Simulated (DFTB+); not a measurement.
**N2H (dinitrogen monohydride) at DFTB2**

What is the electronic atomisation energy of N2H (dinitrogen monohydride) at DFTB2? 

Program for the calculation: DFTB+ 25.1.

6 further runs of the same task are left out: 6 set aside as unsound or not needed.

**Experimental background.**

Active Thermochemical Tables quotes, for the gas at 298.15 K: atomisation enthalpy 913.39 kJ/mol.

How close the calculation comes is told below.

## Step 1: The molecule

N2H has 3 atoms, charge 0, and is taken as a doublet. SMILES: `[N]=N`. The shape was relaxed beforehand at DFTB2.

Bond lengths: N1–N2 1.198 Å, N2–H3 1.083 Å. Angles: N1–N2–H3 120.6°.

## Step 2: Vibrational wavenumbers at DFTB2

Contents of start.gen:

```
3 C
N H
   1  1      0.734213     -0.640405      0.335652
   2  1     -0.265364     -0.211599     -0.167533
   3  2     -0.468949      0.851846     -0.168129
```

Contents of dftb_in.hsd:

```
# DFTB2 harmonic vibrations
Geometry = GenFormat {
  <<< "start.gen"
}

Driver = SecondDerivatives {
  Delta = 0.001
}

Hamiltonian = DFTB {
  SCC = Yes
  SlaterKosterFiles = Type2FileNames {
    Prefix = "slakos/"
    Separator = ""
    Suffix = ".spl"
    LowerCaseTypeName = Yes
  }
  MaxAngularMomentum = {
    N = "p"
    H = "s"
  }
  SCCTolerance = 1e-09
  Filling = Fermi {
    Temperature [Kelvin] = 300
  }
  SpinPolarisation = Colinear {
    UnpairedElectrons = 1
  }
  SpinConstants = {
    ShellResolvedSpin = No
    N = -0.026
    H = -0.072
  }
}

Options = {
  WriteResultsTag = Yes
}

ParserOptions = {
  ParserVersion = 14
}
```

Launch:

```
dftb+ > output.log && modes > modes.log
```

Standard output:

```text
|  DFTB+ development version (commit: a23bfb2)

Reading input file 'dftb_in.hsd'
Parser version: 14

--------------------------------------------------------------------------------
Reading SK-files:
./slakos/nn.spl
./slakos/nh.spl
./slakos/hh.spl
Done.

Processed input in HSD format written to 'dftb_pin.hsd'

[... 64 lines left out ...]
Force related energy:               -5.0267454255 H         -136.7847 eV
[... 63 lines left out ...]
Force related energy:               -5.0267457570 H         -136.7847 eV
[... 63 lines left out ...]
Force related energy:               -5.0267456895 H         -136.7847 eV
[... 37 lines left out ...]
 iSCC Total electronic   Diff electronic      SCC error
[... 15 lines left out ...]
 iSCC Total electronic   Diff electronic      SCC error
[... 9 lines left out ...]
Force related energy:               -5.0267458265 H         -136.7847 eV
[... 5 lines left out ...]
 iSCC Total electronic   Diff electronic      SCC error
[... 15 lines left out ...]
 iSCC Total electronic   Diff electronic      SCC error
[... 15 lines left out ...]
 iSCC Total electronic   Diff electronic      SCC error
[... 15 lines left out ...]
 iSCC Total electronic   Diff electronic      SCC error
[... 9 lines left out ...]
Force related energy:               -5.0267458580 H         -136.7847 eV
[... 1 line left out ...]
Second derivatives completed
Hessian matrix written to hessian.out
Born charges matrix written to born.out

--------------------------------------------------------------------------------
--------------------------------------------------------------------------------
SCC                                    +       0.03 ( 93.8%)       0.09 (100.0%)
--------------------------------------------------------------------------------
Missing                                +       0.00 (  6.2%)       0.00 (  0.0%)
Total                                  =       0.03 (100.0%)       0.09 (100.0%)
--------------------------------------------------------------------------------
```

It wrote modes.log:

```text
|  DFTB+ (MODES 0.03)

Interpreting input file 'modes_in.hsd'
--------------------------------------------------------------------------------
--------------------------------------------------------------------------------

Starting main program

 Vibrational modes
      freq.
Mode  cm-1
    1   -0.00
    2   -0.00
    3   -0.00
    4    0.00
    5    0.00
    6    0.00
    7 1337.36
    8 2138.54
    9 3022.13
```

Run time: 0.14 s. Hardware: 1 thread of Intel Xeon 6975P-C (Granite Rapids), shared host.

## Step 3: The H atom: the energy at DFTB2

Contents of geo.xyz:

```xyz
1

H      0.000000     0.000000     0.000000
```

Contents of dftb_in.hsd:

```
Geometry = xyzFormat {
  <<< "geo.xyz"
}

Hamiltonian = DFTB {
  SCC = Yes
  SlaterKosterFiles = Type2FileNames {
    Prefix = "slakos/"
    Separator = ""
    Suffix = ".spl"
    LowerCaseTypeName = Yes
  }
  MaxAngularMomentum = {
    H = "s"
  }
  SCCTolerance = 1e-08
  MaxSCCIterations = 300
  Filling = Fermi {
    Temperature [K] = 300
  }
  SpinPolarisation = Colinear {
    UnpairedElectrons = 1
  }
  SpinConstants = {
    ShellResolvedSpin = No
    H = -0.072
  }
}

Options = {
  WriteResultsTag = Yes
}

InputVersion = 25.1
```

Run the same way, it converges to -0.27460 Eh (log not shown).

## Step 4: The N atom: a single-point energy at DFTB2

Contents of input.xyz:

```xyz
1

N      0.000000     0.000000     0.000000
```

dftb_in.hsd, as its differences from that of step 3:

```diff
@@ -1,3 +1,3 @@
 Geometry = xyzFormat {
-  <<< "geo.xyz"
+  <<< "input.xyz"
 }
@@ -13,3 +13,3 @@
   MaxAngularMomentum = {
-    H = "s"
+    N = "p"
   }
@@ -18,6 +18,6 @@
   Filling = Fermi {
-    Temperature [K] = 300
+    Temperature [Kelvin] = 300
   }
   SpinPolarisation = Colinear {
-    UnpairedElectrons = 1
+    UnpairedElectrons = 3
   }
@@ -25,3 +25,3 @@
     ShellResolvedSpin = No
-    H = -0.072
+    N = -0.026
   }
```

Run the same way, it converges to -2.17918 Eh (log not shown).

## Step 5: What came out

Level: DFTB2.

```
                                     quantity        value
                       molecule: total energy  -5.02675 Eh
         molecule: lowest harmonic wavenumber    1337 cm⁻¹
        molecule: highest harmonic wavenumber    3022 cm⁻¹
                  molecule: zero-point energy  38.9 kJ/mol
                         H atom: total energy  -0.27460 Eh
                        H atom: dipole moment       0.00 D
H atom: HOMO energy (as the program lists it)     -8.45 eV
                         N atom: total energy  -2.17918 Eh
                        N atom: dipole moment       0.00 D
N atom: HOMO energy (as the program lists it)     -9.22 eV
                electronic atomisation energy    10.715 eV
```

In words: Taking the molecule apart into free atoms costs 10.72 eV (247 kcal/mol), before zero-point energy and without spin-orbit coupling. With the thermal term of DFTB2 and the atoms' spin-orbit lowering this is an atomisation enthalpy of 1004 kJ/mol at 298 K; the measured one is 913 kJ/mol (Active Thermochemical Tables), an error of +90 kJ/mol. Tight-binding and semi-empirical models aren't fitted to free atoms, so this value can be far from the true one. All 3 modes (molecule) are real, so the shape is a minimum at this level.
